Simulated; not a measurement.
**SiO₂ with one O vacancy: a line through an energy map**

One line of a two-coordinate grid on SiO₂ with one O vacancy (17 atoms in the cell, cell charge +2): path of O14 from its site (0) to the vacancy (1), 2.635 Å is varied, at shift of O14 across the path, along a normal = 0.125 Å.

Computed with an electronic-structure code (DFT PBE+D3(BJ), scalar-relativistic, plane waves, PAW, unless a step's input says otherwise).

34 further runs of the same task are left out: 34 set aside as unsound or not needed.

**1. The structure to begin with**

Symmetry: P3_221, No. 154, trigonal system. The conventional cell has a = 4.915 Å, b = 4.915 Å, c = 5.421 Å, α = 90.00°, β = 90.00°, γ = 120.00°. Around Si (site symmetry 2) lie 4 O at 1.62 to 1.63 Å. O (site symmetry 1) has 2 Si at 1.62 to 1.63 Å as nearest neighbours.

As a file:

```
CELL_PARAMETERS angstrom
4.91478 0.00000 0.00000
-2.45739 4.25633 0.00000
0.00000 0.00000 5.42103
ATOMIC_POSITIONS crystal
Si 0.46604 0.00000 0.66667
Si 0.00000 0.46604 0.33333
Si 0.53396 0.53396 0.00000
O 0.27409 0.41005 0.22034
O 0.58995 0.86404 0.88700
O 0.13596 0.72591 0.55367
O 0.41005 0.27409 0.77966
O 0.86404 0.58995 0.11300
O 0.72591 0.13596 0.44633
```

This cell was relaxed beforehand with the same method: volume 12.60 Å³/atom, gap on the mesh 5.84 eV.

**2. What is varied**

Atoms count from 1 in the order of the input.

An atom moved over a plane that holds its own site and a neighbouring vacancy.

First coordinate, path of O14 from its site (0) to the vacancy (1), 2.635 Å: 11 values from −0.125 to 1.125. Second coordinate, shift of O14 across the path, along a normal: 9 values from −0.500 Å.

Nothing else is relaxed (all other atoms held at the sites of the perfect crystal). Points are written as (first, second).

**3. Grid point (−0.125, 0.125 Å)**

Contents of input.yaml:

```yaml
crystal:
  lattice:
    - [-2.4573906087, 4.2563253884, 0.0]
    - [0.0, 0.0, 5.4210324304]
    - [7.3721718262, 4.2563253883, 0.0]
  atoms:
    - { symbol: Si, position: [0.7669799462, 0.6666666667, 0.2330200538] }
    - { symbol: Si, position: [0.2669799462, 0.6666666667, 0.7330200538] }
    - { symbol: Si, position: [0.9660401075, 0.3333333333, 0.5] }
    - { symbol: Si, position: [0.4660401075, 0.3333333333, 0.0] }
    - { symbol: Si, position: [0.2669799462, 0.0, 0.2669799462] }
    - { symbol: Si, position: [0.7669799462, 0.0, 0.7669799462] }
    - { symbol: O, position: [0.2730030153, 0.2203350802, 0.1370425925] }
    - { symbol: O, position: [0.7730030153, 0.2203350802, 0.6370425925] }
    - { symbol: O, position: [0.0690623811, 0.8870017469, 0.7949771961] }
    - { symbol: O, position: [0.6579346037, 0.5536684135, 0.0679802114] }
    - { symbol: O, position: [0.1579346037, 0.5536684135, 0.5679802114] }
    - { symbol: O, position: [0.0690623811, 0.7796649198, 0.2050228039] }
    - { symbol: O, position: [0.5690623811, 0.7796649198, 0.7050228039] }
    - { symbol: O, position: [0.1100263145, 0.128444053, 0.4611956425] }
    - { symbol: O, position: [0.6579346037, 0.1129982531, 0.9320197886] }
    - { symbol: O, position: [0.7730030153, 0.4463315865, 0.3629574075] }
    - { symbol: O, position: [0.2730030153, 0.4463315865, 0.8629574075] }
total_charge: 2
basis:
  ecutwfc: 420
kpoints:
  mp_grid: { grid: [4, 4, 2] }
hamiltonian:
  xc: pbe
  pseudopotentials: { kind: paw, paw: { folder: soft_1 } }
  dispersion: d3bj
scf:
  occupations: { method: gaussian, width: 0.05 }
output:
  forces: true
  stress: true
  eigenvalues: true
  write_density: true
  write_potential: true
  elf: true
  volumetric_format: npy
```

Command:

```console
$ dft run input.yaml --threads 4 --pin off --max-ram 8192MiB --backend cpu --events-out ev --progress --plain --runs-dir out
```

The log of the run, cut to the lines that bear on the results:

```text
Warning: RAYON_NUM_THREADS=4 ignored (pool sized by the plan → 4); use --threads N
[...]
Pseudopotentials: kind: paw
Pseudopotential: Si, paw, valence charge 4, recommended cutoff 420 eV (normal), <dir>
Pseudopotential: O, paw, valence charge 6, recommended cutoff 420 eV (normal), <dir>
Functional definition: PBE
[...]
Crystal: 17 atoms, lattice volume = 226.804 Å³
Basis set: ecut = 420 eV, 4427 PW (Γ), exchange–correlation on 72×80×120 points (8 copies of the dense FFT grid, shifted against one another)
Bands: 61, of which v1, the nominal top of the filled ones, is band 44 counted from 1 (43 counted from 0)
Symmetry: 1 space group operations
Space group: P1 (ITA 1), of the structure as read, at distance tolerance 6.1e-5 Å
k-points: 20 of 32 (time reversal used)
[...]
SCF iter   1: F=—  HF=-10099.542532 eV  |F-HF|=—  |Δ(HF+E_count)|=         —  Δρ=1.78e-1  dr2=7.51e1  ethr=3.10e-3  ⟨swp⟩=6.0  Hψ=5532  notcnv=0  defer=117
[...]
SCF iter  14: F=-10078.402016 eV  HF=-10078.402016 eV  |F-HF|=2.18e-8  |Δ(HF+E_count)|=   2.13e-8  Δρ=2.39e-6  dr2=3.70e-8  ethr=1.14e-10  ⟨swp⟩=21.0  Hψ=12516  notcnv=0
[...]
SCF converged after 14 iterations
Free energy (F): -10078.402016 eV
[...]
E sigma→0 (E₀):  -10078.395723 eV
Entropy (-TS):   -0.012585 eV (-0.740 meV/atom)
Fermi energy:    2.286331 eV
[...]
--- Forces (eV/Å), atoms counted from 1 ---
  atom   1  Si    -0.50289247     0.05382905    -2.46145078
  atom   2  Si    -0.00775999    -0.16794886    -0.13899178
  atom   3  Si     9.11448597    -4.43174159    14.39521655
  atom   4  Si    -1.50298621    -0.79967750    -0.13313662
  atom   5  Si     2.55208915    -0.78426920     1.70160213
  atom   6  Si    -0.00545792     0.05426220     0.04160449
  atom   7  O      1.45466887     0.74387595    -0.96377357
  atom   8  O      1.27527632    -0.56457973     0.22046334
[...]
--- Stress (GPa, compression-positive) ---
        3.974785      -3.801223       4.409308
       -3.801208       4.543409      -3.104469
        4.409307      -3.104472      12.977644
  P = ⅓ Tr σ = 7.1653 GPa (71.653 kbar)
--- Band table (eV; the first three rows and the last of 20) ---
[...]
```

Run time: 9.6 s. Hardware: 4 threads of Arm Neoverse V2, shared host; peak memory 0.67 GiB.

Density in a lattice plane of the grid's cell (edges 5.42 and 8.51 Å, at 0.267 of the third edge), which holds Si and O.

Ten even steps from ' ' (0.01 e/Å³) to '@' (7.54 e/Å³):
```
            ......              
          ..--**++..            
          ..++@@##::            
            ..--::..            
                                
                                
                  ..            
                ..::..          
                ::::..          
                                
    ..                          
                                
                                
                                
                                
    ..----..                    
  ..--%%@@--                    
    ::****::                    
      ....                      
                                
```
Columns run along the first of these edges and rows up along the second, over one cell in 16 and 20 even steps from the bottom left corner. Atoms in the plane (fractional): Si at (0.67, 0.73), Si at (0.00, 0.27), O at (0.22, 0.14), O at (0.45, 0.86).

ELF in the same plane.

Ten even steps from '0' (0.00) to '9' (0.83):
```
0000159997400000
0001599789620122
3001699579722455
4100589999513566
3100145664232444
1000000122211222
0000002589841110
0011004899972000
3675204899983000
6898511699972002
6898620256520002
7887420000000013
6874100000001334
4332100000023543
4367763000245653
2799998300256652
4995699400135432
3898897300002210
1589973100000000
0124312442000000
```
Columns run along the first of these edges and rows up along the second, over one cell in 16 and 20 even steps from the bottom left corner. Atoms in the plane (fractional): Si at (0.67, 0.73), Si at (0.00, 0.27), O at (0.22, 0.14), O at (0.45, 0.86).

Both are smooth fields of the valence electrons: close to the nuclei they are not physical.

Outside the cores ELF peaks at 0.96 on the Si–Si line, 1.1 Å from Si; 0.88 beside O, off the lines to its neighbours, 0.7 Å from O.

**4. Grid point (0.125, 0.125 Å)**

Edit input.yaml of step 3 so:

```diff
@@ -19,3 +19,3 @@
     - { symbol: O, position: [0.5690623811, 0.7796649198, 0.7050228039] }
-    - { symbol: O, position: [0.1100263145, 0.128444053, 0.4611956425] }
+    - { symbol: O, position: [0.2128082589, 0.0719449265, 0.4269349944] }
     - { symbol: O, position: [0.6579346037, 0.1129982531, 0.9320197886] }
@@ -38,5 +38 @@
   eigenvalues: true
-  write_density: true
-  write_potential: true
-  elf: true
-  volumetric_format: npy
```

Command:

```console
$ dft run input.yaml --threads 4 --pin off --max-ram 8192MiB --backend cpu --events-out ev --progress --plain --runs-dir out
```

The log of the run, cut to the lines that bear on the results:

```text
[...]
SCF converged after 15 iterations
Free energy (F): -10080.620187 eV
[...]
E sigma→0 (E₀):  -10080.614007 eV
Entropy (-TS):   -0.012362 eV (-0.727 meV/atom)
Fermi energy:    2.359808 eV
[...]
--- Forces (eV/Å), atoms counted from 1 ---
  atom   1  Si    -1.69558200     0.69618920    -2.46279700
  atom   2  Si     0.12392050    -0.00157339    -0.09156149
  atom   3  Si     0.49532927     2.35238795    -0.47819894
  atom   4  Si    -1.24760181    -1.19636724    -0.56603372
  atom   5  Si    -6.74076148    -4.29868674    -0.77560717
  atom   6  Si     0.03521714     0.15402698    -0.24536878
  atom   7  O      0.56739087     0.75419761    -0.92272252
  atom   8  O     -1.14843944    -0.10015084    -0.01656957
[...]
--- Stress (GPa, compression-positive) ---
        7.611831       4.175813      -0.634144
        4.175813       2.283386       3.727299
       -0.634146       3.727309       0.134522
  P = ⅓ Tr σ = 3.3432 GPa (33.432 kbar)
--- Band table (eV; the first three rows and the last of 20) ---
[...]
```

Run time: 7.2 s. Hardware: 4 threads of Arm Neoverse V2, shared host; peak memory 0.65 GiB.

**5. Grid point (0.250, 0.125 Å)**

Edit input.yaml of step 4 so:

```diff
@@ -19,3 +19,3 @@
     - { symbol: O, position: [0.5690623811, 0.7796649198, 0.7050228039] }
-    - { symbol: O, position: [0.2128082589, 0.0719449265, 0.4269349944] }
+    - { symbol: O, position: [0.264199231, 0.0436953632, 0.4098046703] }
     - { symbol: O, position: [0.6579346037, 0.1129982531, 0.9320197886] }
@@ -38 +38,5 @@
   eigenvalues: true
+  write_density: true
+  write_potential: true
+  elf: true
+  volumetric_format: npy
```

Command:

```console
$ dft run input.yaml --threads 4 --pin off --max-ram 8192MiB --backend cpu --events-out ev --progress --plain --runs-dir out
```

The log of the run, cut to the lines that bear on the results:

```text
[...]
SCF converged after 12 iterations
Free energy (F): -10075.752817 eV
[...]
E sigma→0 (E₀):  -10075.747013 eV
Entropy (-TS):   -0.011609 eV (-0.683 meV/atom)
Fermi energy:    2.470408 eV
[...]
--- Forces (eV/Å), atoms counted from 1 ---
  atom   1  Si    -2.39197661     0.96618671    -2.53464571
  atom   2  Si     0.42132950     0.43695411     0.05095252
  atom   3  Si     1.87155822     1.87968129     1.05006471
  atom   4  Si    -1.11114426    -1.51654090    -0.71135899
  atom   5  Si   -30.76433413   -19.12044890    -5.60958923
  atom   6  Si     0.30221237     0.29382730    -0.66053632
  atom   7  O      0.42752043     0.60813666    -0.85965315
  atom   8  O     -1.80856599    -0.08338711     0.07199336
[...]
--- Stress (GPa, compression-positive) ---
       23.953732      15.362575       2.918808
       15.362577       9.489308       5.706638
        2.918817       5.706658       1.526107
  P = ⅓ Tr σ = 11.6564 GPa (116.564 kbar)
--- Band table (eV; the first three rows and the last of 20) ---
[...]
```

Run time: 8.8 s. Hardware: 4 threads of Arm Neoverse V2, shared host; peak memory 0.67 GiB.

Density in a lattice plane of the grid's cell (edges 5.42 and 8.51 Å, at 0.264 of the third edge), which holds Si and O.

Ten even steps from ' ' (0.01 e/Å³) to '@' (7.87 e/Å³):
```
            ......              
          ..--**==..            
          ..++@@**::            
            ..--::..            
                                
                                
                  ..            
                ..::..          
                ::--..          
  ..              ..            
++**::                        ..
%%@@==                        ::
--==::                        ..
                                
                                
    ..----..                    
  ..--%%%%--                    
    ::****::                    
      ....                      
                                
```
Columns run along the first of these edges and rows up along the second, over one cell in 16 and 20 even steps from the bottom left corner. Atoms in the plane (fractional): Si at (0.67, 0.73), Si at (0.00, 0.27), O at (0.22, 0.14), O at (0.04, 0.41), O at (0.45, 0.86).

ELF in the same plane.

Ten even steps from '0' (0.00) to '9' (0.86):
```
0000158997400000
0000589789610122
3001698579722455
4100489999513566
3100145664222454
1000000122211222
0000002589841110
0000025899972000
4531026899972001
9995113799961038
9898301356510179
6488410011000279
9997200000000159
2442100000123311
4245653000246752
2799997300256762
4895698400135532
3798797200002210
1589973100000000
0134312442000000
```
Columns run along the first of these edges and rows up along the second, over one cell in 16 and 20 even steps from the bottom left corner. Atoms in the plane (fractional): Si at (0.67, 0.73), Si at (0.00, 0.27), O at (0.22, 0.14), O at (0.04, 0.41), O at (0.45, 0.86).

Both are smooth fields of the valence electrons: close to the nuclei they are not physical.

Maxima of ELF outside the ion cores: 0.90 beside O, off the lines to its neighbours, 0.7 Å from O; 0.88 on the Si–Si line, 1.1 Å from Si; 0.87 on the O–Si line, 0.7 Å from O.

[end of part 1 of 2]
